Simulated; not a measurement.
# SrCl2: energies, forces and stress near the listed structure, part 2 of 2

A set of self-consistent runs on SrCl2 under moves of single atoms, further strains and shifts, to map its energy surface near the listed cell.

DFT PBE, scalar-relativistic, plane waves, PAW.

### 6 One atom moved

Against the listed cell: atom 1 (Sr) moved by 0.23 Å.

input.yaml

```yaml
crystal:
  lattice:
    - [0.0, 3.4855, 3.4855]
    - [3.4855, 0.0, 3.4855]
    - [3.4855, 3.4855, 0.0]
  atoms:
    - { symbol: Sr, position: [-0.0322765744, 0.0322765744, 0.0322765744] }
    - { symbol: Cl, position: [0.25, 0.25, 0.25] }
    - { symbol: Cl, position: [0.75, 0.75, 0.75] }
basis:
  ecutwfc: 420
kpoints:
  mp_grid: { grid: [6, 6, 6] }
hamiltonian:
  xc: pbe
scf:
  occupations: { method: gaussian, width: 0.02 }
output:
  forces: true
  stress: true
  eigenvalues: true
  write_density: true
  write_potential: true
  elf: true
  volumetric_format: npy
```

Started as:

```sh
$ dft run input.yaml --threads 1 --pin off --max-ram 1331MiB --backend cpu --events-out ev --progress --plain --runs-dir out
```

What it wrote:

```text
Warning: RAYON_NUM_THREADS=1 ignored (pool sized by the plan → 1); use --threads N
Engine: dft, x86_64-unknown-linux-gnu
Pseudopotentials: kind: paw
Pseudopotential: Sr, paw, valence charge 10, recommended cutoff 420 eV (normal), Sr.paw
Pseudopotential: Cl, paw, valence charge 7, recommended cutoff 420 eV (normal), Cl.paw
Functional definition: PBE
  parameter kappa = 0.804
  parameter beta = 0.06672455060314922
  exchange = pbe_x(kappa = kappa, mu = beta*pi^2/3)
  correlation = pbe_c(beta = beta)
Crystal: 3 atoms, lattice volume = 84.689 Å³
Basis set: ecut = 420 eV, 1639 PW (Γ), exchange–correlation on 72×72×72 points (8 copies of the dense FFT grid, shifted against one another)
Bands: 16, of which v1, the nominal top of the filled ones, is band 12 counted from 1 (11 counted from 0)
Symmetry: 8 space group operations
Space group: I4mm (ITA 107), of the structure as read, at distance tolerance 4.4e-5 Å
k-points: 30 of 216 (time reversal used)
Non-local potential: Sr, projectors of the file, l = 0: 3, l = 1: 2, l = 2: 2
Non-local potential: Cl, projectors of the file, l = 0: 2, l = 1: 2, l = 2: 2
PAW form: soft (Blöchl's): semilocal exchange-correlation on the pseudo side does not see the compensation charge
PAW one-centre angular grid: Sr, 110 points (default); XC on 64 Gauss nodes
PAW one-centre angular grid: Cl, 110 points (default); XC on 64 Gauss nodes
Initial density: superposition of atomic densities (neutral atoms: chi_scale 0, normalization atom), corrected by the library's trained network
Initial wavefunctions: pseudopotential atomic-orbital guess
Functional: x = pbe(κ = 0.804, μ = 0.2195149727645171), c = pbe(β = 0.06672455060314922)
SCF iter   1: F=—  HF=-5710.653521 eV  |F-HF|=—  |Δ(HF+E_count)|=         —  Δρ=3.85e-4  dr2=4.98e-5  ethr=1.77e-3  ⟨swp⟩=10.2  Hψ=3614  notcnv=0
preconditioner: auto → none  [insulator: Δε(μ)=5.306 eV  Ē_g=14.082 eV  σ=0.020 eV  W_gap=1.00  n_scr=14 (ndim 8)  ℏωp=18.9 eV  f_vac=0.093  D(μ)=0.00/eV (n_scr^D=0)  ε∞_Penn≈2.8]
SCF iter   2: F=—  HF=-5710.654690 eV  |F-HF|=—  |Δ(HF+E_count)|=   1.17e-3  Δρ=2.01e-4  dr2=1.33e-5  ethr=2.08e-7  ⟨swp⟩=3.8  Hψ=1668  notcnv=0
SCF iter   3: F=—  HF=-5710.654757 eV  |F-HF|=—  |Δ(HF+E_count)|=   6.71e-5  Δρ=6.65e-5  dr2=1.64e-6  ethr=5.53e-8  ⟨swp⟩=2.0  Hψ=864  notcnv=0
SCF iter   4: F=—  HF=-5710.654769 eV  |F-HF|=—  |Δ(HF+E_count)|=   1.20e-5  Δρ=1.60e-5  dr2=1.84e-7  ethr=6.85e-9  ⟨swp⟩=2.0  Hψ=855  notcnv=0
iter 5 did not close the SCF: its close was put off for the readings that it lacked (scf_convergence_deferred on its scf_iter line)
SCF iter   5: F=-5710.654769 eV  HF=-5710.654769 eV  |F-HF|=2.06e-8  |Δ(HF+E_count)|=   3.22e-7  Δρ=5.29e-6  dr2=2.00e-8  ethr=7.66e-10  ⟨swp⟩=2.0  Hψ=720  notcnv=0
SCF iter   6: F=-5710.654769 eV  HF=-5710.654769 eV  |F-HF|=2.64e-9  |Δ(HF+E_count)|=   2.50e-8  Δρ=1.92e-6  dr2=2.46e-9  ethr=8.32e-11  ⟨swp⟩=6.8  Hψ=3278  notcnv=0
SCF 1 converged in 6 iterations: F = -5710.654769 eV  dr2 = 2.46e-9
SCF converged after 6 iterations
Free energy (F): -5710.654769 eV
Harris-Foulkes:  -5710.654769 eV  (|F-HF|=2.64e-9)
Internal energy: -5710.654769 eV  (E = F + TS)
E sigma→0 (E₀):  -5710.654769 eV
Fermi energy:    5.807343 eV
--- Per-component energies (eV) ---
  E_band       = -146.430824
  E_kinetic    = 569.229007
  E_local      = -1185.893516  (includes V_loc(G=0)·N_el)
  E_nonlocal   = 258.896904
  E_hartree    = 327.089366
  E_xc         = -389.274612
  E_vxc        = -408.287186  (∫ρ·V_xc dr)
  E_paw        = -4013.381676  (= ΣΔE_a)
  E_vpaw       = -34.555478  (= ΣTr[D̂ρ^β])
  E_aug_tail   = 0.000179  (compensation charges beyond the density's cutoff)
  E_ewald      = -1277.320420
  E_smearing   = -0.000000  (= −TS)
  E_closure    = -0.000000  (closes the sum)
  Σ components = -5710.654769   (vs F -5710.654769, Δ=0.00e0)
--- Forces (eV/Å), atoms counted from 1 ---
  atom   1  Sr    -0.61507743     0.00000000     0.00000000
  atom   2  Cl     0.30755796    -0.00000000    -0.00000000
  atom   3  Cl     0.30755796    -0.00000000     0.00000000
  max |Σ_I F_I| component: 3.85e-5 eV/Å
--- Stress (GPa, compression-positive) ---
        1.455235       0.000000       0.000000
        0.000000       1.802775       0.000000
        0.000000       0.000000       1.802775
  P = ⅓ Tr σ = 1.6869 GPa (16.869 kbar)
--- Band table (eV; the first three rows and the last of 30) ---
  k-point 0: bands = ["-29.6586", "-11.6919", "-11.6682", "-11.6682", "-10.1706", "-9.3585", "1.0006", "1.0006", "1.0013", "2.7364", "2.7698", "2.7698", "8.4593", "9.1934", "9.4084", "11.7028"]
  k-point 1: bands = ["-29.6577", "-11.7818", "-11.6793", "-11.6716", "-10.0162", "-9.4058", "1.0536", "1.0991", "1.2251", "2.4525", "2.6117", "2.6212", "9.0418", "9.4129", "9.5827", "11.0144"]
  k-point 2: bands = ["-29.6560", "-11.9276", "-11.6951", "-11.6785", "-9.8045", "-9.4347", "1.3011", "1.3473", "1.5573", "1.9600", "2.2893", "2.2937", "9.7580", "9.7749", "9.9571", "11.0562"]
  k-point 29: bands = ["-29.6540", "-11.9854", "-11.8284", "-11.7054", "-9.5350", "-9.4308", "0.5376", "1.0076", "1.5660", "2.3129", "2.6284", "3.1106", "9.0505", "10.2067", "10.4089", "10.4383"]
```

Run time: 13 s. Hardware: 1 thread of an x86-64 CPU, shared host; peak memory 0.36 GiB.

Axes a, b and c in the maps are those of this run's conventional cell (a, b, c = 4.929, 4.929, 6.971 Å).

Density in a lattice plane of the grid's cell (edges 4.93 and 6.97 Å, at 0.000 of the third edge), which holds Sr and Cl.

Values in e/Å³, 12 rows by 8 columns:
```
1.30 0.53 0.10 0.18 0.30 0.19 0.10 0.53
0.07 0.06 0.17 0.96 1.76 0.96 0.17 0.06
0.01 0.03 0.23 1.68 0.00 1.68 0.23 0.03
0.01 0.02 0.14 0.92 1.75 0.92 0.13 0.02
0.00 0.01 0.04 0.17 0.30 0.17 0.04 0.01
0.00 0.00 0.02 0.05 0.07 0.05 0.02 0.00
0.00 0.01 0.04 0.17 0.30 0.17 0.04 0.01
0.01 0.02 0.14 0.92 1.75 0.91 0.14 0.02
0.04 0.05 0.25 1.69 0.00 1.69 0.25 0.05
0.75 0.31 0.20 0.98 1.76 0.98 0.20 0.31
2.60 1.81 0.18 0.19 0.30 0.19 0.18 1.81
1.91 2.12 0.16 0.06 0.07 0.06 0.16 2.12
```
Columns run along the first of these edges and rows up along the second, over one cell in 8 and 12 even steps from the bottom left corner. Atoms in the plane (fractional): Sr at (0.00, 0.03), Cl at (0.50, 0.25), Cl at (0.50, 0.75).

ELF in the same plane.

Ten even steps from '0' (0.00) to '9' (0.88):
```
8996002343200699
9851048999840158
3200489999984002
0002799868997200
0004899616998400
0004799868997400
0002689999986200
0001368898863100
0000013343310000
0000000000000000
0000013343310000
0001368898863100
0002689999986200
0003799868997300
0002899616998200
5311599868995113
9972279999972269
7995037898730598
0498202343202894
1598200000002895
```
Columns run along the first of these edges and rows up along the second, over one cell in 16 and 20 even steps from the bottom left corner. Atoms in the plane (fractional): Sr at (0.00, 0.03), Cl at (0.50, 0.25), Cl at (0.50, 0.75).

Both are smooth fields of the valence electrons: close to the nuclei they are not physical.

The highest ELF values outside the cores: 0.89 in the shell around Cl, 0.8 Å from Cl.

### 7 Variant: mp_grid.shift [0.5, 0.5, 0.5]

Edit input.yaml of step 6 so:

```diff
@@ -12,3 +12,3 @@
 kpoints:
-  mp_grid: { grid: [6, 6, 6] }
+  mp_grid: { grid: [6, 6, 6], shift: [0.5, 0.5, 0.5] }
 hamiltonian:
@@ -19,7 +19,3 @@
   forces: true
+  eigenvalues: true
   stress: true
-  eigenvalues: true
-  write_density: true
-  write_potential: true
-  elf: true
-  volumetric_format: npy
```

Started as:

```sh
$ dft run input.yaml --threads 1 --pin off --max-ram 1331MiB --backend cpu --events-out ev --progress --plain --runs-dir out
```

What it wrote:

```text
Warning: crystal.symmetry: narrowed to the stabiliser of the k-point mesh — unitary ops 8 → 2; excluded 6 operations that carry a point of the 6×6×6 mesh (shift [0.5, 0.5, 0.5]) off the mesh (the run samples exactly the mesh kpoints.mp_grid names, as under crystal.symmetry.detect: false, and its converged state has the mesh's symmetry, not the crystal's; ε∞, the Born charges and the force constants of a linear response (`dielectric:` by the response, `phonons.method: dfpt`) are averaged over those of the crystal's operations that the state keeps within a tolerance, where `mesh_tensors`, `unaveraged_element` or `gamma_mean_max_change_ev_ang2` stands beside them; a row that `dielectric.field_direction` solves alone is averaged likewise, with nothing beside; a Γ-centred mesh of equal divisions is mapped onto itself by every operation and keeps the whole group, as does a half-shifted one under kpoints.further_shifts: images)
Warning: RAYON_NUM_THREADS=1 ignored (pool sized by the plan → 1); use --threads N
[... 9 set-up lines as earlier in the session ...]
Crystal: 3 atoms, lattice volume = 84.689 Å³
Basis set: ecut = 420 eV, 1639 PW (Γ), exchange–correlation on 72×72×72 points (8 copies of the dense FFT grid, shifted against one another)
Bands: 16, of which v1, the nominal top of the filled ones, is band 12 counted from 1 (11 counted from 0)
Symmetry: 2 space group operations
k-points: 63 of 216 (time reversal used)
[... 8 set-up lines as earlier in the session ...]
SCF iter   1: F=—  HF=-5710.653240 eV  |F-HF|=—  |Δ(HF+E_count)|=         —  Δρ=3.87e-4  dr2=5.15e-5  ethr=1.77e-3  ⟨swp⟩=10.0  Hψ=7548  notcnv=0
preconditioner: auto → none  [insulator: Δε(μ)=5.521 eV  Ē_g=14.082 eV  σ=0.020 eV  W_gap=1.00  n_scr=14 (ndim 8)  ℏωp=18.9 eV  f_vac=0.093  D(μ)=0.00/eV (n_scr^D=0)  ε∞_Penn≈2.8]
SCF iter   2: F=—  HF=-5710.654690 eV  |F-HF|=—  |Δ(HF+E_count)|=   1.45e-3  Δρ=2.04e-4  dr2=1.47e-5  ethr=2.15e-7  ⟨swp⟩=3.8  Hψ=3521  notcnv=0
SCF iter   3: F=—  HF=-5710.654750 eV  |F-HF|=—  |Δ(HF+E_count)|=   5.95e-5  Δρ=8.41e-5  dr2=2.15e-6  ethr=6.12e-8  ⟨swp⟩=2.0  Hψ=1802  notcnv=0
SCF iter   4: F=—  HF=-5710.654768 eV  |F-HF|=—  |Δ(HF+E_count)|=   1.87e-5  Δρ=1.69e-5  dr2=2.38e-7  ethr=8.94e-9  ⟨swp⟩=2.0  Hψ=1849  notcnv=0
iter 5 did not close the SCF: its close was put off for the readings that it lacked (scf_convergence_deferred on its scf_iter line)
SCF iter   5: F=-5710.654769 eV  HF=-5710.654769 eV  |F-HF|=1.17e-8  |Δ(HF+E_count)|=   2.67e-7  Δρ=4.76e-6  dr2=2.20e-8  ethr=9.91e-10  ⟨swp⟩=2.0  Hψ=1512  notcnv=0
SCF iter   6: F=-5710.654769 eV  HF=-5710.654769 eV  |F-HF|=2.96e-9  |Δ(HF+E_count)|=   1.69e-8  Δρ=2.25e-6  dr2=3.93e-9  ethr=9.15e-11  ⟨swp⟩=2.6  Hψ=3679  notcnv=0
SCF 1 converged in 6 iterations: F = -5710.654769 eV  dr2 = 3.93e-9
SCF converged after 6 iterations
Free energy (F): -5710.654769 eV
Harris-Foulkes:  -5710.654769 eV  (|F-HF|=2.96e-9)
Internal energy: -5710.654769 eV  (E = F + TS)
E sigma→0 (E₀):  -5710.654769 eV
Fermi energy:    5.860042 eV
--- Per-component energies (eV) ---
  E_band       = -146.430546
  E_kinetic    = 569.228880
  E_local      = -1185.893268  (includes V_loc(G=0)·N_el)
  E_nonlocal   = 258.896855
  E_hartree    = 327.089254
  E_xc         = -389.274577
  E_vxc        = -408.287147  (∫ρ·V_xc dr)
  E_paw        = -4013.381671  (= ΣΔE_a)
  E_vpaw       = -34.555463  (= ΣTr[D̂ρ^β])
  E_aug_tail   = 0.000179  (compensation charges beyond the density's cutoff)
  E_ewald      = -1277.320420
  E_smearing   = -0.000000  (= −TS)
  E_closure    = -0.000000  (closes the sum)
  Σ components = -5710.654769   (vs F -5710.654769, Δ=0.00e0)
--- Forces (eV/Å), atoms counted from 1 ---
  atom   1  Sr    -0.61507626     0.00000078     0.00000078
  atom   2  Cl     0.30755867    -0.00000011    -0.00000011
  atom   3  Cl     0.30755934    -0.00000012    -0.00000012
  max |Σ_I F_I| component: 4.17e-5 eV/Å
--- Stress (GPa, compression-positive) ---
        1.455243      -0.000001      -0.000001
       -0.000001       1.802781      -0.000007
       -0.000001      -0.000007       1.802781
  P = ⅓ Tr σ = 1.6869 GPa (16.869 kbar)
--- Band table (eV; the first three rows and the last of 63) ---
  k-point 0: bands = ["-29.6583", "-11.7164", "-11.6726", "-11.6691", "-10.1267", "-9.3722", "0.9943", "1.0260", "1.0811", "2.6636", "2.7205", "2.7302", "8.6197", "9.2541", "9.4585", "11.4378"]
  k-point 1: bands = ["-29.6573", "-11.8157", "-11.6886", "-11.6749", "-9.9434", "-9.4303", "1.0493", "1.1654", "1.3672", "2.2228", "2.4420", "2.7441", "9.2728", "9.4929", "9.6732", "10.9926"]
  k-point 2: bands = ["-29.6557", "-11.9402", "-11.7132", "-11.6822", "-9.7624", "-9.4377", "1.1975", "1.4681", "1.6758", "1.8176", "2.0924", "2.4892", "9.6134", "9.9172", "10.1282", "11.1820"]
  k-point 62: bands = ["-29.6551", "-11.9782", "-11.7197", "-11.6832", "-9.7518", "-9.3950", "1.3617", "1.4643", "1.5011", "2.0130", "2.1318", "2.2034", "9.6912", "9.9377", "10.4340", "11.3169"]
```

It took 18 s on 1 thread of an x86-64 CPU, shared host; peak memory 0.41 GiB.

```csv
run,ending,energy change,pressure (GPa),gap (eV),force (eV/Å),cycles,time
step 6,converged,0,1.7,5.30,0.62,6,13 s
variant,converged,0.0 meV/atom,1.7,5.52,0.62,6,18 s
```

Changing the k-point mesh moves the energy by 0.0 meV/atom, and the gap on the mesh goes from 5.30 to 5.52 eV. Sampling errors of the energy have no fixed sign. A gap read on a mesh depends on which points the mesh holds, and a coarse mesh shifts the density too.

### 8 Summary of results

This closing draws on all 2 parts.

| step | case | energy (meV/atom) | pressure (GPa) | largest force (eV/Å) | gap on the mesh (eV) |
| --- | --- | --- | --- | --- | --- |
| 2 | a distortion that keeps the symmetry | +0.0 | -2.2 | 0.00 | 4.94 |
| 3 | one atom moved | -4.5 | 1.3 | 0.42 | 5.32 |
| 6 | one atom moved | +7.9 | 1.7 | 0.62 | 5.30 |

Energies are counted from step 2, with the smearing taken to zero. 

In words: Among the distorted cells of the listed formula and level the largest force, 0.62 eV/Å, acts on Sr1 in step 6. Among the distorted cells of the listed formula and level the gap runs from 4.94 eV to 5.32 eV.

These are semilocal Kohn-Sham gaps, which aren't the measured quantity. Such gaps usually fall short of the measured ones.
